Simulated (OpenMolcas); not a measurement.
# Mn³⁺ among point charges: CASSCF and CASPT2 levels and susceptibility, part 2 of 2

Aim: the splitting of the states of Mn³⁺ in the field of 6 point charges, its lowest levels with spin-orbit coupling and its magnetic susceptibility.

OpenMolcas 26.06; ANO-RCC-VDZP, DKH2, active space 4 electrons in 5 orbitals (3d), orbitals: per spin and parity. Surroundings: 6 point charges of -1 e arranged as a tetragonal octahedron (D4h), 1.65 Å from the ion, with the axial distance 1.897 Å.

### 7 CASPT2: IPEA 0.25, imaginary shift 0.1 (closed shells correlated: 3s 3p)

Contents of a.inp:

```
>>> COPY JOB001 $Project.JobIph
&CASPT2
Multistate=5 1 2 3 4 5
NoMult
Frozen=2 3
IPEA=0.25
Imaginary=0.1
MaxIter=60
WThr=0.0 0.3 0.05
PrWF=0.5
NoMix
>>> COPY JOB002 $Project.JobIph
&CASPT2
Multistate=45 1 2 3 4 5 6 7 8 9 10 11 12 13 14 15 16 17 18 19 20 21 22
23 24 25 26 27 28 29 30 31 32 33 34 35 36 37 38 39 40 41 42 43 44 45
NoMult
Frozen=2 3
IPEA=0.25
Imaginary=0.1
MaxIter=60
WThr=0.0 0.3 0.05
PrWF=0.5
NoMix
>>> COPY JOB003 $Project.JobIph
&CASPT2
Multistate=50 1 2 3 4 5 6 7 8 9 10 11 12 13 14 15 16 17 18 19 20 21 22
23 24 25 26 27 28 29 30 31 32 33 34 35 36 37 38 39 40 41 42 43 44 45 46
47 48 49 50
NoMult
Frozen=2 3
IPEA=0.25
Imaginary=0.1
MaxIter=60
WThr=0.0 0.3 0.05
PrWF=0.5
NoMix
```

The log of the run:

```text
Orbital specifications:
      -----------------------

      Symmetry species                           1   2
                                                ag  au
      Frozen orbitals                            2   3
      Inactive orbitals                          1   3
      Active orbitals                            5   0
      Secondary orbitals                         7  13
      Deleted orbitals                           0   0
      Number of basis functions                 15  19
Type of calculation                        SS-CASPT2
      Fock operator                              state-specific
      IPEA shift                                 0.25
      Real shift                                 0.00
      Imaginary shift                            0.10
      The input orbitals will be transformed to quasi-canonical
Reference energy:       -1160.9479518923
      E2 (Non-variational):      -0.2618791126
      Shift correction:          -0.0000769716
      E2 (Variational):          -0.2619560842
      Total energy:           -1161.2099079765
      Residual norm:              0.0000005440
      Reference weight:           0.96033
      Contributions to the CASPT2 correlation energy
      Active & Virtual Only:         -0.0330293276
      One Inactive Excited:          -0.1274392407
      Two Inactive Excited:          -0.1014105443
Reference energy:       -1160.9297696843
      E2 (Non-variational):      -0.2611111119
      Shift correction:          -0.0000753866
      E2 (Variational):          -0.2611864985
      Total energy:           -1161.1909561829
      Residual norm:              0.0000008258
      Reference weight:           0.96063
      Contributions to the CASPT2 correlation energy
      Active & Virtual Only:         -0.0325853972
      One Inactive Excited:          -0.1271723778
      Two Inactive Excited:          -0.1013533369
::    CASPT2 Root  1     Total energy:  -1161.20990798
::    CASPT2 Root  2     Total energy:  -1161.19095618
::    CASPT2 Root  3     Total energy:  -1161.18826084
::    CASPT2 Root  4     Total energy:  -1161.17893728
::    CASPT2 Root  5     Total energy:  -1161.17893728
Orbital specifications:
      -----------------------

      Symmetry species                           1   2
                                                ag  au
      Frozen orbitals                            2   3
      Inactive orbitals                          1   3
      Active orbitals                            5   0
      Secondary orbitals                         7  13
      Deleted orbitals                           0   0
      Number of basis functions                 15  19
Type of calculation                        SS-CASPT2
      Fock operator                              state-specific
      IPEA shift                                 0.25
      Real shift                                 0.00
      Imaginary shift                            0.10
      The input orbitals will be transformed to quasi-canonical
Reference energy:       -1160.8429339735
      E2 (Non-variational):      -0.2658261884
      Shift correction:          -0.0000853127
      E2 (Variational):          -0.2659115011
      Total energy:           -1161.1088454745
      Residual norm:              0.0000002983
      Reference weight:           0.95924
      Contributions to the CASPT2 correlation energy
      Active & Virtual Only:         -0.0347158831
      One Inactive Excited:          -0.1312911538
      Two Inactive Excited:          -0.0998191515
Reference energy:       -1160.8429339735
      E2 (Non-variational):      -0.2658261942
      Shift correction:          -0.0000853127
      E2 (Variational):          -0.2659115069
      Total energy:           -1161.1088454804
      Residual norm:              0.0000002983
      Reference weight:           0.95924
      Contributions to the CASPT2 correlation energy
      Active & Virtual Only:         -0.0347158813
      One Inactive Excited:          -0.1312911615
      Two Inactive Excited:          -0.0998191515
::    CASPT2 Root  1     Total energy:  -1161.10884547
::    CASPT2 Root  2     Total energy:  -1161.10884548
::    CASPT2 Root  3     Total energy:  -1161.10619326
::    CASPT2 Root  4     Total energy:  -1161.10356553
::    CASPT2 Root  5     Total energy:  -1161.09749242
::    CASPT2 Root  6     Total energy:  -1161.10100792
::    CASPT2 Root  7     Total energy:  -1161.09395078
::    CASPT2 Root  8     Total energy:  -1161.09395077
::    CASPT2 Root  9     Total energy:  -1161.09526462
::    CASPT2 Root 10     Total energy:  -1161.09526461
::    CASPT2 Root 11     Total energy:  -1161.09065927
::    CASPT2 Root 12     Total energy:  -1161.09134617
::    CASPT2 Root 13     Total energy:  -1161.08358615
::    CASPT2 Root 14     Total energy:  -1161.07852717
::    CASPT2 Root 15     Total energy:  -1161.07852718
::    CASPT2 Root 16     Total energy:  -1161.08413406
::    CASPT2 Root 17     Total energy:  -1161.07980602
::    CASPT2 Root 18     Total energy:  -1161.07340599
::    CASPT2 Root 19     Total energy:  -1161.07340600
::    CASPT2 Root 20     Total energy:  -1161.07331229
::    CASPT2 Root 21     Total energy:  -1161.07229872
::    CASPT2 Root 22     Total energy:  -1161.07229871
::    CASPT2 Root 23     Total energy:  -1161.06911396
::    CASPT2 Root 24     Total energy:  -1161.06406785
::    CASPT2 Root 25     Total energy:  -1161.06081462
::    CASPT2 Root 26     Total energy:  -1161.06081462
::    CASPT2 Root 27     Total energy:  -1161.05969969
::    CASPT2 Root 28     Total energy:  -1161.05424218
::    CASPT2 Root 29     Total energy:  -1161.04972535
::    CASPT2 Root 30     Total energy:  -1161.04972535
Orbital specifications:
      -----------------------

      Symmetry species                           1   2
                                                ag  au
      Frozen orbitals                            2   3
      Inactive orbitals                          1   3
      Active orbitals                            5   0
      Secondary orbitals                         7  13
      Deleted orbitals                           0   0
      Number of basis functions                 15  19
Type of calculation                        SS-CASPT2
      Fock operator                              state-specific
      IPEA shift                                 0.25
      Real shift                                 0.00
      Imaginary shift                            0.10
      The input orbitals will be transformed to quasi-canonical
Reference energy:       -1160.7913594746
      E2 (Non-variational):      -0.2696626129
      Shift correction:          -0.0000876602
      E2 (Variational):          -0.2697502732
      Total energy:           -1161.0611097477
      Residual norm:              0.0000002508
      Reference weight:           0.95829
      Contributions to the CASPT2 correlation energy
      Active & Virtual Only:         -0.0342760296
      One Inactive Excited:          -0.1377164870
      Two Inactive Excited:          -0.0976700963
Reference energy:       -1160.7913594745
      E2 (Non-variational):      -0.2696626131
      Shift correction:          -0.0000876602
      E2 (Variational):          -0.2697502733
      Total energy:           -1161.0611097478
      Residual norm:              0.0000002508
      Reference weight:           0.95829
      Contributions to the CASPT2 correlation energy
      Active & Virtual Only:         -0.0342760275
      One Inactive Excited:          -0.1377164893
      Two Inactive Excited:          -0.0976700963
::    CASPT2 Root  1     Total energy:  -1161.06110975
::    CASPT2 Root  2     Total energy:  -1161.06110975
::    CASPT2 Root  3     Total energy:  -1161.05993735
::    CASPT2 Root  4     Total energy:  -1161.05788036
::    CASPT2 Root  5     Total energy:  -1161.05799088
::    CASPT2 Root  6     Total energy:  -1161.05553550
::    CASPT2 Root  7     Total energy:  -1161.05553550
::    CASPT2 Root  8     Total energy:  -1161.05354364
::    CASPT2 Root  9     Total energy:  -1161.04313016
::    CASPT2 Root 10     Total energy:  -1161.05024696
::    CASPT2 Root 11     Total energy:  -1161.04622454
::    CASPT2 Root 12     Total energy:  -1161.04622454
::    CASPT2 Root 13     Total energy:  -1161.04287762
::    CASPT2 Root 14     Total energy:  -1161.03158326
::    CASPT2 Root 15     Total energy:  -1161.03639578
::    CASPT2 Root 16     Total energy:  -1161.02775501
::    CASPT2 Root 17     Total energy:  -1161.02775502
::    CASPT2 Root 18     Total energy:  -1161.03379826
::    CASPT2 Root 19     Total energy:  -1161.02908017
::    CASPT2 Root 20     Total energy:  -1161.01125787
::    CASPT2 Root 21     Total energy:  -1161.01048406
::    CASPT2 Root 22     Total energy:  -1161.01048405
::    CASPT2 Root 23     Total energy:  -1161.01505607
::    CASPT2 Root 24     Total energy:  -1161.01020414
::    CASPT2 Root 25     Total energy:  -1160.99673430
::    CASPT2 Root 26     Total energy:  -1160.99418268
::    CASPT2 Root 27     Total energy:  -1160.99418266
::    CASPT2 Root 28     Total energy:  -1160.99567191
::    CASPT2 Root 29     Total energy:  -1160.98297358
::    CASPT2 Root 30     Total energy:  -1160.98082035
```

Time for this run: 5.4 s (1 thread, shared host).

SS-CASPT2: lowest energy less the reference's lowest, -0.2620 hartree; reference weights 0.946 to 0.961.

States without spin-orbit coupling:

| state | degeneracy | E (cm-1) | free-ion L (%) |
| --- | --- | --- | --- |
| 5B1 | 1 | 0 | D (100) |
| 5A1 | 1 | 4159 | D (100) |
| 5B2 | 1 | 4751 | D (100) |
| 5E | 2 | 6797 | D (100) |
| 3E | 2 | 22181 | H (70) |
| 3A2 | 1 | 22763 | H (81) |
| 3B1 | 1 | 23339 | H (89) |
| 3A2 | 1 | 23901 | P (52) |
| 3A1 | 1 | 24672 | H (91) |
| 3E | 2 | 25161 | H (47) |
| 3E | 2 | 25450 | H (69) |
| 3B1 | 1 | 26021 | F (94) |
| 3B2 | 1 | 26172 | H (83) |
| 3B2 | 1 | 27604 | F (68) |
| 3A2 | 1 | 27724 | H (57) |
| 3A1 | 1 | 28554 | G (90) |
| 3E | 2 | 28835 | H (54) |
| 3E | 2 | 29959 | F (65) |
| 3B1 | 1 | 29979 | G (84) |
| 3E | 2 | 30202 | G (77) |
| 3A1 | 1 | 30901 | G (100) |
| 3A2 | 1 | 32008 | P (37) |
| 1E | 2 | 32657 | I (73) |
| 3E | 2 | 32722 | G (41) |

With spin-orbit coupling:

| E (cm-1) | Degeneracy | Label | 2S+1 | g |
| --- | --- | --- | --- | --- |
| 0 | 1 | A1 | 5 |  |
| 0 | 1 | A2 | 5 |  |
| 26 | 2 | E | 5 | 0.00 0.00 3.67 |
| 35 | 1 | B1 | 5 |  |
| 4130 | 1 | A1 | 5 |  |
| 4140 | 2 | E | 5 | 0.00 0.00 3.99 |
| 4180 | 1 | B2 | 5 |  |
| 4180 | 1 | B1 | 5 |  |
| 4770 | 1 | B2 | 5 |  |
| 4780 | 2 | E | 5 | 0.00 0.00 4.32 |
| 4810 | 1 | A2 | 5 |  |
| 4810 | 1 | A1 | 5 |  |
| 6670 | 2 | E | 5 | 0.00 0.00 5.95 |
| 6760 | 1 | A2 | 5 |  |
| 6810 | 1 | A1 | 5 |  |
| 6880 | 2 | E | 5 | 0.00 0.00 2.02 |
| 6960 | 1 | B1 | 5 |  |
| 6970 | 1 | B2 | 5 |  |
| 7030 | 2 | E | 5 | 0.00 0.00 9.97 |
| 22070 | 1 | A1 | 3 |  |
| 22150 | 1 | A2 | 3 |  |
| 22180 | 2 | E | 3 | 0.00 0.00 2.61 |
| 22220 | 1 | B2 | 3 |  |
| 22240 | 1 | B1 | 3 |  |

Powder χT (cm³ K/mol): 1.79 at 2 K, 1.95 at 5 K, 2.19 at 10 K, 2.48 at 20 K, 2.71 at 50 K, 2.77 at 100 K, 2.80 at 150 K, 2.81 at 200 K, 2.83 at 250 K, 2.84 at 300 K.

### 8 The methods side by side

A. CASSCF
B. SS-CASPT2, IPEA 0.25, imaginary shift 0.1 (closed shells correlated: 3s 3p)

| method | ground state | first state of that spin (cm-1) | first gap with spin-orbit (cm-1) | χT at 300 K |
| --- | --- | --- | --- | --- |
| A | 5B1 | 5A1 3991 | 0.1 | 2.82 |
| B | 5B1 | 5A1 4159 | 0.1 | 2.84 |

### 9 Outcome

This closing draws on all 2 parts.

```
                                            quantity                                                                        value
                                              method  SS-CASPT2, IPEA 0.25, imaginary shift 0.1 (closed shells correlated: 3s 3p)
                              spin-free ground state                                              5B1, 1-fold in its orbital part
first state of the same spin within the active space                                                             5A1 at 4160 cm⁻¹
                                        lowest level                                                                    1-fold A1
                                          next level                                                                     0.1 cm⁻¹
                                         χT at 300 K                                                               2.84 cm³ K/mol
                           effective moment at 300 K                                                                      4.76 μB
```

Cost by method:

| method | time of its own steps | time with the reference |
| --- | --- | --- |
| A. CASSCF | 20 s | 20 s |
| B. SS-CASPT2, IPEA 0.25, imaginary shift 0.1, +3s 3p | 5.4 s | 26 s |

Times are of one thread on a shared host.

**Reading.** The spin-free ground state (5B1) comes to 100 % from free-ion D terms and keeps the highest spin of the shell. χT at 300 K is 2.84, against 3.01 cm³ K/mol for the spin alone; near agreement at one temperature doesn't show that the orbital moment is quenched. An active space of the d shell alone favours high spin; real ions in strong fields can be low spin. The field of point charges can differ much from that of real complexes. With metal d orbitals alone active, the gaps between spin states are rough; where two lie within a few thousand cm-1, their order is open. Point charges carry no covalency, so the field is a model and not that of real ligands.

Time and hardware: of two timed runs behind this, the shorter took 5.4 s of wall time and the longer 20 s, on one thread (processor not recorded). Launch command: `OMP_NUM_THREADS=1 MOLCAS_MEM=1689 MOLCAS_PROJECT=a pymolcas a.inp > a.log`.
